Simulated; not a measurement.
**SnBrCl3: single points with varied inputs**

How do the results and run time of SnBrCl3 respond when the settings are drawn wide?

Computed with an electronic-structure code, Gaussian basis. Level: the settings change from run to run.

### 1 The relaxed structure

An earlier PBE0-D4 in a triple-zeta def2 set relaxation fixed the geometry. Sn takes a core potential in def2 sets; no spin-orbit term is included.

SMILES `[Cl][Sn]([Cl])([Cl])[Br]`, 5 atoms, charge 0, spin multiplicity 1.

Atoms are counted from 1 here; the program's logs count them from 0.

Bond lengths: Cl1–Sn2 2.291 Å, Sn2–Cl3 2.291 Å, Sn2–Cl4 2.291 Å, Sn2–Br5 2.435 Å. Angles: Cl1–Sn2–Cl3 108.9°, Cl1–Sn2–Cl4 108.9°, Cl1–Sn2–Br5 110.1°, Cl3–Sn2–Cl4 108.9°, Cl3–Sn2–Br5 110.1°, Cl4–Sn2–Br5 110.1°.

### 2 BHLYP/def2-TZVPP

Set apart from the defaults: a grid of angular degree 23, D4 dispersion, the search for lower states set to off.

Contents of in.yaml:

```yaml
crystal:
  periodic: [false, false, false]
  atoms:
    - {symbol: Cl, position_ang: [-1.054446, -0.276404, 2.009132]}
    - {symbol: Sn, position_ang: [0.008686, -0.029300, -0.004906]}
    - {symbol: Cl, position_ang: [2.081534, -0.995272, 0.128849]}
    - {symbol: Cl, position_ang: [-1.206958, -1.106056, -1.620609]}
    - {symbol: Br, position_ang: [0.221082, 2.333333, -0.553766]}
basis:
  gaussian: {orbitals: def2-TZVPP, final_grid: {core_spheres: 8, valence_spheres: 7, degree: 23}}
hamiltonian: {xc: {name: BHLYP}, dispersion: d4}
scf: {lower_state_search: off}
output: {forces: true}
```

Command:

```console
$ dft run in.yaml --threads 4 --pin off --events-out ev --progress --plain --max-ram 10444MiB
```

Output:

```text
Functional definition: BHLYP
  name "BHLYP"
  cite "Becke, J. Chem. Phys. 98, 1372 (1993) doi:10.1063/1.464304"
  cite "Becke, Phys. Rev. A 38, 3098 (1988) doi:10.1103/PhysRevA.38.3098"
  cite "Lee, Yang & Parr, Phys. Rev. B 37, 785 (1988) doi:10.1103/PhysRevB.37.785"
  parameter a = 0.5
  exchange = (1 - a)*b88_x + a*exact_x
  correlation = lyp_c
these checks for a lower state are left out or cut short: stability, starts, cluster_reference, orbital_swaps, neighbouring_geometries, increment
1971 factors; their error is unknown
mean field evaluation 1: about -113447.2457 eV, gradient 2.4e1 eV
mean field evaluation 2: about -113447.1130 eV, gradient 2.7e1 eV
mean field evaluation 4: about -113448.6808 eV, gradient 6.1e-1 eV
mean field evaluation 8: about -113449.9351 eV, gradient 8.4e-1 eV
mean field evaluation 16: about -113449.9357 eV, gradient 1.6e-4 eV
mean field -113449.93566078 eV, -4169.2082364053 hartree, gradient 5.5e-6 eV, S^2 0.000000; 0 other end points of the search recorded, 0 dependent functions left out
the calculation of the forces begins
reference -113449.93589831 eV, -4169.2082451343 hartree; 54, 54 occupied and 170, 170 virtual orbitals, 1971 factors
Total energy: -113450.36439636 eV, -4169.2239921472 hartree
Atom 0 at    -1.054446    -0.276404     2.009132 Å, force     0.025537     0.005928    -0.048379 eV/Å
Atom 1 at     0.008686    -0.029300    -0.004906 Å, force    -0.001934    -0.013773     0.004508 eV/Å
Atom 2 at     2.081534    -0.995272     0.128849 Å, force    -0.049351     0.023424    -0.003540 eV/Å
Atom 3 at    -1.206958    -1.106056    -1.620609 Å, force     0.029215     0.026071     0.038257 eV/Å
Atom 4 at     0.221082     2.333333    -0.553766 Å, force    -0.003467    -0.041650     0.009154 eV/Å
Dipole moment:     0.009379     0.104095    -0.024221 e Å
Checks for a lower state left out: stability, starts, cluster_reference, orbital_swaps, neighbouring_geometries, increment
```

It took 4 s on 4 threads of Arm Neoverse V2, shared host; peak memory 0.87 GiB.

Largest force 0.055 eV/Å, dipole 0.52 D.

### 3 RPA/def2-mTZVPP

Changes to in.yaml since step 2:

```diff
@@ -9,5 +9,4 @@
 basis:
-  gaussian: {orbitals: def2-TZVPP, final_grid: {core_spheres: 8, valence_spheres: 7, degree: 23}}
-hamiltonian: {xc: {name: BHLYP}, dispersion: d4}
-scf: {lower_state_search: off}
-output: {forces: true}
+  gaussian: {orbitals: def2-mTZVPP}
+hamiltonian: {xc: {name: HSE06}}
+correlation: {method: rpa}
```

The command is unchanged.

Output:

```text
Functional definition: HSE06
  name "HSE06"
  cite "Heyd, Scuseria & Ernzerhof, J. Chem. Phys. 118, 8207 (2003) doi:10.1063/1.1564060"
  cite "Krukau, Vydrov, Izmaylov & Scuseria, J. Chem. Phys. 125, 224106 (2006) doi:10.1063/1.2404663"
  cite "Heyd & Scuseria, J. Chem. Phys. 120, 7274 (2004) doi:10.1063/1.1668634"
  cite "Ernzerhof & Perdew, J. Chem. Phys. 109, 3313 (1998) doi:10.1063/1.476928"
  cite "Perdew, Burke & Ernzerhof, Phys. Rev. Lett. 77, 3865 (1996) doi:10.1103/PhysRevLett.77.3865"
  parent pbe
  parameter a = 0.25
  parameter omega = 0.11/bohr
  # The whole range is PBE's own exchange, as in plane waves. The composition of these papers is wPBEh.
  exchange = pbe_x - a*pbe_x_sr(omega) + a*exact_x_sr(omega)
  correlation = pbe_c
1472 factors; integrals over basis functions are off by at most 2.2e-4 eV
79 factors; integrals over basis functions are off by at most 5.3e-7 eV
mean field evaluation 1: about -113429.4169 eV, gradient 2.3e1 eV
mean field evaluation 2: about -113429.4419 eV, gradient 2.3e1 eV
mean field evaluation 4: about -113430.6574 eV, gradient 4.2e0 eV
mean field evaluation 8: about -113430.7047 eV, gradient 1.3e-1 eV
mean field evaluation 16: about -113430.7047 eV, gradient 2.0e-6 eV
mean field -113430.70469514 eV, -4168.5015114531 hartree, gradient 2.0e-6 eV, S^2 0.000000; 0 other end points of the search recorded, 0 dependent functions left out
28 core orbitals not correlated: weight in the atoms' cores, before any rotation towards them, 1.000 or more for the frozen orbitals, at most 0.000 for the correlated occupied ones
reference -113320.32176106 eV, -4164.4450134461 hartree; 26, 26 occupied and 99, 99 virtual orbitals, 1472 factors
Total energy: -113352.44149947 eV, -4165.6253920613 hartree
```

Wall time 4.2 s (4 threads of Arm Neoverse V2, shared host); peak memory 0.51 GiB.

### 4 B97/def2-SVPD

This run has charge +1, multiplicity 2, high accuracy, the search for lower states set to off.

Changes to in.yaml since step 3:

```diff
@@ -9,4 +9,8 @@
 basis:
-  gaussian: {orbitals: def2-mTZVPP}
-hamiltonian: {xc: {name: HSE06}}
-correlation: {method: rpa}
+  gaussian: {orbitals: def2-SVPD}
+total_charge: 1
+magnetization: {spin_polarized: true, initial_magnetization: 1}
+hamiltonian: {xc: {name: B97}}
+accuracy: high
+scf: {lower_state_search: off}
+output: {forces: true}
```

The command is unchanged.

Output:

```text
Functional definition: B97
  name "B97"
  cite "Becke, J. Chem. Phys. 107, 8554 (1997) doi:10.1063/1.475007"
  parameter cx = 0.1943
  parameter cx0 = 0.8094
  parameter cx1 = 0.5073
  parameter cx2 = 0.7481
  parameter css0 = 0.1737
  parameter css1 = 2.3487
  parameter css2 = -2.4868
  parameter cos0 = 0.9454
  parameter cos1 = 0.7471
  parameter cos2 = -4.5961
  exchange = spin_sum(e_x_unif_s*poly(b97_u_x, cx0, cx1, cx2)) + cx*exact_x
  correlation = spin_sum(e_c_pw_same_spin*poly(b97_u_same, css0, css1, css2))
      + integral(e_c_pw_opposite_spin*poly(b97_u_opposite, cos0, cos1, cos2))
these checks for a lower state are left out or cut short: stability, starts, cluster_reference, orbital_swaps, neighbouring_geometries, increment
2945 factors; integrals over basis functions are off by at most 4.6e-9 eV
mean field evaluation 1: about -113407.3103 eV, gradient 2.6e1 eV
mean field evaluation 2: about -113392.9391 eV, gradient 5.4e1 eV
mean field evaluation 4: about -113407.9276 eV, gradient 2.0e1 eV
mean field evaluation 8: about -113411.7255 eV, gradient 7.7e-1 eV
mean field evaluation 16: about -113411.8208 eV, gradient 5.0e-2 eV
mean field evaluation 32: about -113411.8211 eV, gradient 6.2e-5 eV
mean field -113411.82111494 eV, -4167.8075526807 hartree, gradient 6.1e-9 eV, S^2 0.753169; 0 other end points of the search recorded, 0 dependent functions left out
the calculation of the forces begins
reference -113411.82111751 eV, -4167.8075527752 hartree; 54, 53 occupied and 100, 101 virtual orbitals, 2945 factors
Total energy: -113411.82111751 eV, -4167.8075527752 hartree
Atom 0 at    -1.054446    -0.276404     2.009132 Å, force    -0.373893    -0.017583     0.703927 eV/Å
Atom 1 at     0.008686    -0.029300    -0.004906 Å, force    -0.158866    -0.746022     0.345865 eV/Å
Atom 2 at     2.081534    -0.995272     0.128849 Å, force     0.882923    -0.207405     0.031761 eV/Å
Atom 3 at    -1.206958    -1.106056    -1.620609 Å, force    -0.507616    -0.254250    -0.707998 eV/Å
Atom 4 at     0.221082     2.333333    -0.553766 Å, force     0.157452     1.225260    -0.373555 eV/Å
Dipole moment:     0.040293     0.235025    -0.090622 e Å
Checks for a lower state left out: stability, starts, cluster_reference, orbital_swaps, neighbouring_geometries, increment
```

It took 50 s on 4 threads of Arm Neoverse V2, shared host; peak memory 1.2 GiB.

Largest force 1.291 eV/Å, ⟨S²⟩ 0.753.

### 5 B3LYP5/def2-SVP

This run has unrestricted orbitals.

Changes to in.yaml since step 4:

```diff
@@ -9,8 +9,5 @@
 basis:
-  gaussian: {orbitals: def2-SVPD}
-total_charge: 1
-magnetization: {spin_polarized: true, initial_magnetization: 1}
-hamiltonian: {xc: {name: B97}}
-accuracy: high
-scf: {lower_state_search: off}
+  gaussian: {orbitals: def2-SVP}
+magnetization: {spin_polarized: true, initial_magnetization: 0}
+hamiltonian: {xc: {name: B3LYP5}}
 output: {forces: true}
```

Launched as before.

Output:

```text
Functional definition: B3LYP5
  name "B3LYP5"
  cite "Stephens, Devlin, Chabalowski & Frisch, J. Phys. Chem. 98, 11623 (1994) doi:10.1021/j100096a001"
  cite "Becke, Phys. Rev. A 38, 3098 (1988) doi:10.1103/PhysRevA.38.3098"
  cite "Lee, Yang & Parr, Phys. Rev. B 37, 785 (1988) doi:10.1103/PhysRevB.37.785"
  cite "Vosko, Wilk & Nusair, Can. J. Phys. 58, 1200 (1980) doi:10.1139/p80-159"
  parameter a0 = 0.2
  parameter ax = 0.72
  parameter ac = 0.81
  exchange = (1 - a0 - ax)*slater_x + ax*b88_x + a0*exact_x
  correlation = (1 - ac)*vwn5_c + ac*lyp_c
1119 factors; integrals over basis functions are off by at most 3.2e-4 eV
mean field evaluation 1: about -113420.8368 eV, gradient 1.6e1 eV
mean field evaluation 2: about -113419.3224 eV, gradient 2.4e1 eV
mean field evaluation 4: about -113422.2930 eV, gradient 3.7e-1 eV
mean field evaluation 8: about -113422.3537 eV, gradient 6.8e-2 eV
mean field evaluation 16: about -113422.3537 eV, gradient 4.0e-5 eV
mean field -113422.35368018 eV, -4168.1946173141 hartree, gradient 3.3e-5 eV, S^2 0.000000; 0 other end points of the search recorded, 0 dependent functions left out
the calculation of the forces begins
reference -113422.35393470 eV, -4168.1946266676 hartree; 54, 54 occupied and 58, 58 virtual orbitals, 1119 factors
Total energy: -113422.35393470 eV, -4168.1946266676 hartree
Atom 0 at    -1.054446    -0.276404     2.009132 Å, force    -0.410580    -0.093803     0.777716 eV/Å
Atom 1 at     0.008686    -0.029300    -0.004906 Å, force     0.017650     0.194866    -0.045517 eV/Å
Atom 2 at     2.081534    -0.995272     0.128849 Å, force     0.800946    -0.371423     0.051371 eV/Å
Atom 3 at    -1.206958    -1.106056    -1.620609 Å, force    -0.469561    -0.414224    -0.624531 eV/Å
Atom 4 at     0.221082     2.333333    -0.553766 Å, force     0.061545     0.684584    -0.159039 eV/Å
Dipole moment:     0.008508     0.094415    -0.021971 e Å
```

Wall time 2.9 s (4 threads of Arm Neoverse V2, shared host); peak memory 0.47 GiB.

Largest force 0.884 eV/Å, dipole 0.47 D, ⟨S²⟩ 0.000.

### 6 wPBEh/STO-3G

Options: a point charge of 0.50 e beside it, the search for lower states set to full.

Changes to in.yaml since step 5:

```diff
@@ -9,5 +9,5 @@
 basis:
-  gaussian: {orbitals: def2-SVP}
-magnetization: {spin_polarized: true, initial_magnetization: 0}
-hamiltonian: {xc: {name: B3LYP5}}
+  gaussian: {orbitals: STO-3G, point_charges: [{charge: 0.50, position_ang: [6.896, 0.137, -0.969]}]}
+hamiltonian: {xc: {name: wPBEh}}
+scf: {lower_state_search: full}
 output: {forces: true}
```

Same command.

Output:

```text
Functional definition: wPBEh
  name "wPBEh"
  cite "Heyd, Scuseria & Ernzerhof, J. Chem. Phys. 118, 8207 (2003) doi:10.1063/1.1564060"
  cite "Krukau, Vydrov, Izmaylov & Scuseria, J. Chem. Phys. 125, 224106 (2006) doi:10.1063/1.2404663"
  cite "Heyd & Scuseria, J. Chem. Phys. 120, 7274 (2004) doi:10.1063/1.1668634"
  cite "Ernzerhof & Perdew, J. Chem. Phys. 109, 3313 (1998) doi:10.1063/1.476928"
  cite "Perdew, Burke & Ernzerhof, Phys. Rev. Lett. 77, 3865 (1996) doi:10.1103/PhysRevLett.77.3865"
  parent pbe
  parameter a = 0.25
  parameter omega = 0.11/bohr
  exchange = wpbe_x - a*pbe_x_sr(omega) + a*exact_x_sr(omega)
  correlation = pbe_c
824 factors; integrals over basis functions are off by at most 2.1e-5 eV
74 factors; integrals over basis functions are off by at most 1.8e-7 eV
mean field evaluation 1: about -268742.6525 eV, gradient 2.3e1 eV
mean field evaluation 2: about -268742.6719 eV, gradient 2.3e1 eV
mean field evaluation 4: about -268746.0355 eV, gradient 4.7e-1 eV
mean field evaluation 8: about -268746.0341 eV, gradient 2.5e-3 eV
mean field -268746.03407433 eV, -9876.2345896270 hartree, gradient 5.7e-5 eV, S^2 0.000000; 0 other end points of the search recorded, 0 dependent functions left out
the calculation of the forces begins
reference -268746.03409373 eV, -9876.2345903401 hartree; 68, 68 occupied and 4, 4 virtual orbitals, 824 factors
Total energy: -268746.03409373 eV, -9876.2345903401 hartree
Atom 0 at    -1.054446    -0.276404     2.009132 Å, force    -0.051420    -0.055531     0.179682 eV/Å
Atom 1 at     0.008686    -0.029300    -0.004906 Å, force    -0.219348     0.680373    -0.123852 eV/Å
Atom 2 at     2.081534    -0.995272     0.128849 Å, force     0.327143    -0.116940     0.000716 eV/Å
Atom 3 at    -1.206958    -1.106056    -1.620609 Å, force    -0.063894    -0.129580    -0.141802 eV/Å
Atom 4 at     0.221082     2.333333    -0.553766 Å, force     0.017210    -0.364950     0.078907 eV/Å
Dipole moment:    -0.034635     0.272636    -0.058108 e Å
```

Run time: 1.1 s. Hardware: 4 threads of Arm Neoverse V2, shared host; peak memory 0.47 GiB.

Largest force 0.726 eV/Å, dipole 1.35 D.

(Part 1 of 2 ends here.)
